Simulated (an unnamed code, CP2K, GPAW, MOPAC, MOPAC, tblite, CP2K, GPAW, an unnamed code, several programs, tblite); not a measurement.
# What cheap methods get right for Li2Se

Aim: run Li2Se through methods of unlike cost and see what each gets.

Computed with MOPAC, tblite, CP2K, GPAW, the unnamed code (versions at each run) (no spin polarisation, static lattice; gaps from single points on the cell relaxed beforehand with r²SCAN, unless a step's input says otherwise).

**1. The starting structure**

It takes space group Fm-3m (No. 225, cubic). The conventional cell has a = 5.987 Å, b = 5.987 Å, c = 5.987 Å, α = 90.00°, β = 90.00°, γ = 90.00°. Li (site symmetry -43m) is surrounded by 4 Se at 2.59 Å. Se (site symmetry m-3m) is surrounded by 8 Li at 2.59 Å.

Structure file:

```xyz
3
Lattice="0.0000 2.9935 2.9935 2.9935 0.0000 2.9935 2.9935 2.9935 0.0000" Properties=species:S:1:pos:R:3 pbc="T T T"
Li    1.4967    1.4967    1.4967
Li    4.4902    4.4902    4.4902
Se    0.0000    0.0000    0.0000
```

**2. PM6 (semi-empirical, MOPAC 23.2.5)**

The gap of PM6 and PM7 is a difference of Hartree-Fock-like orbital energies, with no screening; it often comes out too large, and it hangs on the parameters.

run.mop reads:

```
PM6 1SCF GRADIENTS AUX(PRECISION=6) THREADS=1
crystal as a cluster of 2x2x2 conventional cells

Li 7.483647 1 1.496729 1 1.496729 1
Li 10.477106 1 4.490188 1 4.490188 1
Se 5.986918 1 0.000000 1 0.000000 1
Li 10.477106 1 4.490188 1 1.496729 1
Li 1.496729 1 7.483647 1 4.490188 1
Se 8.980377 1 2.993459 1 0.000000 1
Li 10.477106 1 1.496729 1 4.490188 1
Li 1.496729 1 4.490188 1 7.483647 1
Se 8.980377 1 0.000000 1 2.993459 1
Li 1.496729 1 1.496729 1 1.496729 1
Li 4.490188 1 4.490188 1 4.490188 1
Se 0.000000 1 0.000000 1 0.000000 1
Li 4.490188 1 4.490188 1 1.496729 1
Li 7.483647 1 7.483647 1 4.490188 1
Se 2.993459 1 2.993459 1 0.000000 1
Li 7.483647 1 7.483647 1 1.496729 1
Li 10.477106 1 10.477106 1 4.490188 1
Se 5.986918 1 5.986918 1 0.000000 1
Li 10.477106 1 10.477106 1 1.496729 1
Li 1.496729 1 1.496729 1 4.490188 1
Se 8.980377 1 8.980377 1 0.000000 1
Li 4.490188 1 1.496729 1 4.490188 1
Li 7.483647 1 4.490188 1 7.483647 1
Se 2.993459 1 0.000000 1 2.993459 1
Li 7.483647 1 4.490188 1 4.490188 1
Li 10.477106 1 7.483647 1 7.483647 1
Se 5.986918 1 2.993459 1 2.993459 1
Li 10.477106 1 7.483647 1 4.490188 1
Li 1.496729 1 10.477106 1 7.483647 1
Se 8.980377 1 5.986918 1 2.993459 1
Li 7.483647 1 1.496729 1 7.483647 1
Li 10.477106 1 4.490188 1 10.477106 1
Se 5.986918 1 0.000000 1 5.986918 1
Li 10.477106 1 4.490188 1 7.483647 1
Li 1.496729 1 7.483647 1 10.477106 1
Se 8.980377 1 2.993459 1 5.986918 1
Li 10.477106 1 1.496729 1 10.477106 1
Li 1.496729 1 4.490188 1 1.496729 1
Se 8.980377 1 0.000000 1 8.980377 1
Li 1.496729 1 7.483647 1 1.496729 1
Li 4.490188 1 10.477106 1 4.490188 1
Se 0.000000 1 5.986918 1 0.000000 1
Li 4.490188 1 10.477106 1 1.496729 1
Li 7.483647 1 1.496729 1 4.490188 1
Se 2.993459 1 8.980377 1 0.000000 1
Li 1.496729 1 4.490188 1 4.490188 1
Li 4.490188 1 7.483647 1 7.483647 1
Se 0.000000 1 2.993459 1 2.993459 1
Li 4.490188 1 7.483647 1 4.490188 1
Li 7.483647 1 10.477106 1 7.483647 1
Se 2.993459 1 5.986918 1 2.993459 1
Li 7.483647 1 10.477106 1 4.490188 1
Li 10.477106 1 1.496729 1 7.483647 1
Se 5.986918 1 8.980377 1 2.993459 1
Li 1.496729 1 1.496729 1 7.483647 1
Li 4.490188 1 4.490188 1 10.477106 1
Se 0.000000 1 0.000000 1 5.986918 1
Li 4.490188 1 4.490188 1 7.483647 1
Li 7.483647 1 7.483647 1 10.477106 1
Se 2.993459 1 2.993459 1 5.986918 1
Li 7.483647 1 7.483647 1 7.483647 1
Li 10.477106 1 10.477106 1 10.477106 1
Se 5.986918 1 5.986918 1 5.986918 1
Li 10.477106 1 10.477106 1 7.483647 1
Li 1.496729 1 1.496729 1 10.477106 1
Se 8.980377 1 8.980377 1 5.986918 1
Li 4.490188 1 1.496729 1 10.477106 1
Li 7.483647 1 4.490188 1 1.496729 1
Se 2.993459 1 0.000000 1 8.980377 1
Li 7.483647 1 4.490188 1 10.477106 1
Li 10.477106 1 7.483647 1 1.496729 1
Se 5.986918 1 2.993459 1 8.980377 1
Li 10.477106 1 7.483647 1 10.477106 1
Li 1.496729 1 10.477106 1 1.496729 1
Se 8.980377 1 5.986918 1 8.980377 1
Li 1.496729 1 10.477106 1 4.490188 1
Li 4.490188 1 1.496729 1 7.483647 1
Se 0.000000 1 8.980377 1 2.993459 1
Li 1.496729 1 7.483647 1 7.483647 1
Li 4.490188 1 10.477106 1 10.477106 1
Se 0.000000 1 5.986918 1 5.986918 1
Li 4.490188 1 10.477106 1 7.483647 1
Li 7.483647 1 1.496729 1 10.477106 1
Se 2.993459 1 8.980377 1 5.986918 1
Li 1.496729 1 4.490188 1 10.477106 1
Li 4.490188 1 7.483647 1 1.496729 1
Se 0.000000 1 2.993459 1 8.980377 1
Li 4.490188 1 7.483647 1 10.477106 1
Li 7.483647 1 10.477106 1 1.496729 1
Se 2.993459 1 5.986918 1 8.980377 1
Li 7.483647 1 10.477106 1 10.477106 1
Li 10.477106 1 1.496729 1 1.496729 1
Se 5.986918 1 8.980377 1 8.980377 1
Li 1.496729 1 10.477106 1 10.477106 1
Li 4.490188 1 1.496729 1 1.496729 1
Se 0.000000 1 8.980377 1 8.980377 1
Tv 11.973835 1 0.000000 1 0.000000 1
Tv 0.000000 1 11.973835 1 0.000000 1
Tv 0.000000 1 0.000000 1 11.973835 1
```

Run with:

```
$ mopac run.mop
```

The log of the run (excerpt; [...] marks lines left out):

```text
[...]
           Empirical Formula: Li64 Se32  =    96 atoms
[...]
     SCF FIELD WAS ACHIEVED
[...]
                                                       MOPAC v23.2.5 Linux
          FINAL HEAT OF FORMATION =         17.74391 KCAL/MOL =      74.24050 KJ/MOL
          H.o.F. per unit cell    =          0.55450 KCAL, for 32 unit cells, unit cell = Li2 Se1
          GRADIENT NORM           =        746.26005          =       76.16484 PER ATOM
          IONIZATION POTENTIAL    =         14.589095 EV
          HOMO LUMO ENERGIES (EV) =        -14.589-10.322
          NO. OF FILLED LEVELS    =        128
          MOLECULAR WEIGHT        =       2970.8800         POINT GROUP:  C3v
          VOLUME OF UNIT CELL     =       1716.721 CUBIC ANGSTROMS
          DENSITY                 =          2.874 GRAMS/CC
                              A   =         11.974 ANGSTROMS
                              B   =         11.974 ANGSTROMS
                              C   =         11.974 ANGSTROMS
[...]
                             CARTESIAN COORDINATES
   1   Li        7.483647000     1.496729000     1.496729000
   2   Li       10.477106000     4.490188000     4.490188000
   3   Se        5.986918000     0.000000000     0.000000000
   4   Li       10.477106000     4.490188000     1.496729000
   5   Li        1.496729000     7.483647000     4.490188000
   6   Se        8.980377000     2.993459000     0.000000000
   7   Li       10.477106000     1.496729000     4.490188000
   8   Li        1.496729000     4.490188000     7.483647000
   9   Se        8.980377000     0.000000000     2.993459000
  10   Li        1.496729000     1.496729000     1.496729000
  11   Li        4.490188000     4.490188000     4.490188000
  12   Se        0.000000000     0.000000000     0.000000000
  13   Li        4.490188000     4.490188000     1.496729000
[...]
              NET ATOMIC CHARGES AND DIPOLE CONTRIBUTIONS
  ATOM NO.   TYPE          CHARGE      No. of ELECS.   s-Pop       p-Pop
    1         Li           0.778499        0.2215     0.20643     0.01507
    2         Li           0.778502        0.2215     0.20642     0.01507
    3         Se          -1.556998        7.5570     1.99956     5.55744
    4         Li           0.778499        0.2215     0.20643     0.01507
    5         Li           0.778502        0.2215     0.20642     0.01507
    6         Se          -1.556998        7.5570     1.99956     5.55744
    7         Li           0.778499        0.2215     0.20643     0.01507
    8         Li           0.778502        0.2215     0.20642     0.01507
    9         Se          -1.556998        7.5570     1.99956     5.55744
   10         Li           0.778499        0.2215     0.20643     0.01507
   11         Li           0.778506        0.2215     0.20642     0.01507
   12         Se          -1.556995        7.5570     1.99956     5.55743
[...]
 * JOB ENDED NORMALLY *
[...]
```

Gap 4.27 eV. The 96 atoms of the cluster fold only a few k-points onto the zone centre, so gap and energy may not be converged in the cluster's size.

**3. GFN1-xTB (tight binding, tblite 0.8.0)**

run.py reads:

```python
import json
from ase import Atoms
from ase.build import make_supercell
from ase.units import Bohr, GPa, Hartree
from tblite.interface import Calculator

atoms = Atoms(['Li', 'Li', 'Se'],
              cell=[[0.0, 2.99345886, 2.99345886], [2.99345886, 0.0, 2.99345886], [2.99345886, 2.99345886, 0.0]],
              scaled_positions=[[0.25, 0.25, 0.25], [0.75, 0.75, 0.75], [0.0, 0.0, 0.0]],
              pbc=True)
cluster = make_supercell(atoms, [[-2, 2, 2], [2, -2, 2], [2, 2, -2]])
calc = Calculator('GFN1-xTB', cluster.numbers, cluster.positions / Bohr, lattice=cluster.cell[:] / Bohr, periodic=cluster.pbc)
calc.set('temperature', 0.02 / Hartree)
calc.set('max-iter', 150)
res = calc.singlepoint()
levels = res.get('orbital-energies') * Hartree
nv = round(res.get('orbital-occupations').sum() / 2)
cells = len(cluster) // len(atoms)
out = {'energy_per_cell': res.get('energy') * Hartree / cells, 'homo': levels[nv - 1], 'lumo': levels[nv],
       'stress': (-res.get('virial') * Hartree / cluster.get_volume() / GPa).tolist(), 'charges': res.get('charges')[:len(atoms)].tolist(), 'electrons': 2 * nv / cells}
json.dump(out, open('results.json', 'w'))
for key, value in out.items():
    print(key, value)
```

Run with:

```
$ python run.py
```

The log of the run:

```text
------------------------------------------------------------
  cycle        total energy    energy error   density error
------------------------------------------------------------
      1     -135.4724981370  -1.3509024E+02   6.0915664E-01
      2     -135.8206268072  -3.4812867E-01   3.4355380E-01
      3     -135.5982082811   2.2241853E-01   2.0503307E-01
      4     -136.1021556740  -5.0394739E-01   1.5881235E-02
      5     -136.1050867793  -2.9311053E-03   1.3852768E-02
      6     -136.1066410292  -1.5542500E-03   1.0794247E-02
      7     -136.1086453895  -2.0043602E-03   3.6313988E-03
      8     -136.1088709199  -2.2553039E-04   1.3025981E-03
      9     -136.1089037198  -3.2799971E-05   1.5822874E-04
     10     -136.1089041911  -4.7130857E-07   3.2351061E-05
     11     -136.1089042116  -2.0496202E-08   3.9993941E-06
------------------------------------------------------------

energy_per_cell -115.74099793302214
homo -8.864363212170586
lumo -8.838351825340167
stress [[0.7409905397183532, 4.153670913032029e-07, 4.1536710425532127e-07], [4.153670913032448e-07, 0.7409905397182838, 4.153671056050415e-07], [4.15367104261448e-07, 4.153671056339224e-07, 0.7409905397182813]]
charges [0.1328519121846674, 0.1328393407768501, -0.26568537935674014]
electrons 8.0
```

Gap 0.03 eV; pressure 0.7 GPa. The 96 atoms of the cluster fold only a few k-points onto the zone centre, so gap and energy may not be converged in the cluster's size.

Further single points at scaled volumes (the reference cell, shape and fractional coordinates held; logs not shown):

| volume (Å³/atom) | energy (meV/atom, from the lowest) |
| --- | --- |
| 15.74 | 48.8 |
| 16.81 | 13.7 |
| 17.88 | 0.0 |
| 18.96 | 2.1 |
| 20.03 | 16.1 |

A third-order Birch-Murnaghan fit gives V₀ = 18.24 Å³ an atom and B₀ = 36 GPa, with shape and fractional coordinates held.

**4. PBE/DZVP (small basis, CP2K 2026.2)**

A small atomic basis brings errors of its own in gap and pressure, and the grid adds noise to the pressure.

run.inp reads:

```
&GLOBAL
 PROJECT run
 RUN_TYPE ENERGY_FORCE
 PRINT_LEVEL LOW
&END GLOBAL
&FORCE_EVAL
 METHOD QS
 STRESS_TENSOR ANALYTICAL
 &DFT
  BASIS_SET_FILE_NAME BASIS_MOLOPT
  POTENTIAL_FILE_NAME GTH_POTENTIALS
  &QS
   EXTRAPOLATION USE_GUESS
  &END QS
  &MGRID
   CUTOFF 500
   REL_CUTOFF 50
  &END MGRID
  &XC
   &XC_FUNCTIONAL PBE
   &END XC_FUNCTIONAL
  &END XC
  &KPOINTS
   SCHEME MONKHORST-PACK 5 5 5
   SYMMETRY F
   FULL_GRID F
  &END KPOINTS
  &SCF
   ADDED_MOS 9
   EPS_SCF 1e-6
   MAX_SCF 80
   &DIAGONALIZATION
   &END DIAGONALIZATION
   &MIXING
    METHOD BROYDEN_MIXING
    ALPHA 0.3
   &END MIXING
   &SMEAR
    METHOD FERMI_DIRAC
    ELECTRONIC_TEMPERATURE [K] 232
   &END SMEAR
   &PRINT
    &ITERATION_INFO
    &END ITERATION_INFO
   &END PRINT
  &END SCF
  &PRINT
   &BAND_STRUCTURE
    FILE_NAME bands.bs
    ADDED_MOS 6
    &KPOINT_SET
     UNITS B_VECTOR
     SPECIAL_POINT 0.00000000 0.00000000 0.00000000
     NPOINTS 0
    &END KPOINT_SET
    &KPOINT_SET
     UNITS B_VECTOR
     SPECIAL_POINT 0.50000000 0.00000000 0.50000000
     NPOINTS 0
    &END KPOINT_SET
    &KPOINT_SET
     UNITS B_VECTOR
     SPECIAL_POINT 0.62500000 0.25000000 0.62500000
     NPOINTS 0
    &END KPOINT_SET
    &KPOINT_SET
     UNITS B_VECTOR
     SPECIAL_POINT 0.37500000 0.37500000 0.75000000
     NPOINTS 0
    &END KPOINT_SET
    &KPOINT_SET
     UNITS B_VECTOR
     SPECIAL_POINT 0.50000000 0.50000000 0.50000000
     NPOINTS 0
    &END KPOINT_SET
    &KPOINT_SET
     UNITS B_VECTOR
     SPECIAL_POINT 0.50000000 0.25000000 0.75000000
     NPOINTS 0
    &END KPOINT_SET
    &KPOINT_SET
     UNITS B_VECTOR
     SPECIAL_POINT 0.00000000 0.50000000 0.50000000
     NPOINTS 0
    &END KPOINT_SET
    &KPOINT_SET
     UNITS B_VECTOR
     SPECIAL_POINT 0.25000000 0.00000000 0.00000000
     NPOINTS 0
    &END KPOINT_SET
    &KPOINT_SET
     UNITS B_VECTOR
     SPECIAL_POINT 0.00000000 0.25000000 0.00000000
     NPOINTS 0
    &END KPOINT_SET
    &KPOINT_SET
     UNITS B_VECTOR
     SPECIAL_POINT 0.00000000 0.00000000 0.25000000
     NPOINTS 0
    &END KPOINT_SET
    &KPOINT_SET
     UNITS B_VECTOR
     SPECIAL_POINT 0.25000000 0.25000000 0.00000000
     NPOINTS 0
    &END KPOINT_SET
    &KPOINT_SET
     UNITS B_VECTOR
     SPECIAL_POINT 0.25000000 0.00000000 0.25000000
     NPOINTS 0
    &END KPOINT_SET
    &KPOINT_SET
     UNITS B_VECTOR
     SPECIAL_POINT 0.00000000 0.25000000 0.25000000
     NPOINTS 0
    &END KPOINT_SET
    &KPOINT_SET
     UNITS B_VECTOR
     SPECIAL_POINT 0.25000000 0.25000000 0.25000000
     NPOINTS 0
    &END KPOINT_SET
   &END BAND_STRUCTURE
  &END PRINT
 &END DFT
 &SUBSYS
  &CELL
   A 4.23339012 0.00000000 0.00000000
   B 2.11669506 3.66622339 0.00000000
   C 2.11669506 1.22207446 3.45654856
  &END CELL
  &COORD
   SCALED
   Li 0.25000000 0.25000000 0.25000000
   Li 0.75000000 0.75000000 0.75000000
   Se -0.00000000 0.00000000 0.00000000
  &END COORD
  &KIND Li
   BASIS_SET DZVP-MOLOPT-SR-GTH
   POTENTIAL GTH-PBE
  &END KIND
  &KIND Se
   BASIS_SET DZVP-MOLOPT-SR-GTH
   POTENTIAL GTH-PBE
  &END KIND
 &END SUBSYS
 &PRINT
  &STRESS_TENSOR
  &END STRESS_TENSOR
  &FORCES
  &END FORCES
 &END PRINT
&END FORCE_EVAL
```

Run with:

```
$ cp2k.psmp -i run.inp
```

The log of the run (excerpt; [...] marks lines left out):

```text
[...]
 CP2K| version string:                                       CP2K version 2026.2
[...]
                             - Atoms:                                          3
[...]
                             - Spherical basis functions:                     25
[...]
 Number of electrons:                                                         12
[...]
     1 NoMix/Diag. 0.30E+00     0.85916030       -24.6398190040 -2.46E+01
[...]
    12 Broy./Diag. 0.30E+00     0.00000010       -24.5096652617  2.43E-07
  *** SCF run converged in    12 steps ***
[...]
  Overlap energy of the core charge distribution:               0.00000000000120
  Self energy of the core charge distribution:                -32.60683916680415
  Core Hamiltonian energy:                                      5.22667458171901
  Hartree energy:                                               8.70414044395375
  Exchange-correlation energy:                                 -5.83364112054377
  Electronic entropic energy:                                  -0.00000000000000
  Fermi energy:                                                 0.10934091146439
  Total energy:                                               -24.50966526167397
  Total energy (extrapolated to T->0):                        -24.50966526167397
[...]
 ENERGY| Total FORCE_EVAL ( QS ) energy [hartree]            -24.509665031111624
 FORCES| Atomic forces [hartree/bohr]
 FORCES|   Atom     x               y               z               |f|
 FORCES|      1  3.65090960E-08  2.10145171E-08  1.53266309E-08   4.48266621E-08
 FORCES|      2 -3.65090961E-08 -2.10145173E-08 -1.53266292E-08   4.48266617E-08
 FORCES|      3  4.30136725E-16 -3.00211039E-15 -4.17663800E-15   5.16158788E-15
 FORCES| Sum     3.11802847E-16 -3.27417744E-15 -2.50358041E-15
 FORCES| Total atomic force                                       4.13344575E-15
 STRESS| Analytical stress tensor [bar]
 STRESS|                        x                   y                   z
 STRESS|      x        7.70076913770E+03   4.30310469576E-01   3.04275457657E-01
 STRESS|      y        4.30310469576E-01   7.70025360333E+03   1.57084168908E-01
 STRESS|      z        3.04275457657E-01   1.57084168908E-01   7.70016654827E+03
 STRESS| 1/3 Trace                                             7.70039642977E+03
 STRESS| Determinant                                           4.56603513447E+11
[...]
```

Run time: 15 s. Hardware: 2 threads of AMD EPYC 9R45 (Zen 5), shared host; peak memory 0.34 GiB.

Gap 3.41 eV; pressure 0.8 GPa.

Further single points at scaled volumes (the reference cell, shape and fractional coordinates held; logs not shown):

| volume (Å³/atom) | energy (meV/atom, from the lowest) |
| --- | --- |
| 15.74 | 46.2 |
| 16.81 | 13.3 |
| 17.88 | 0.0 |
| 18.96 | 1.6 |
| 20.03 | 14.3 |

A third-order Birch-Murnaghan fit gives V₀ = 18.28 Å³ an atom and B₀ = 34 GPa, with shape and fractional coordinates held.

[end of part 1 of 2]
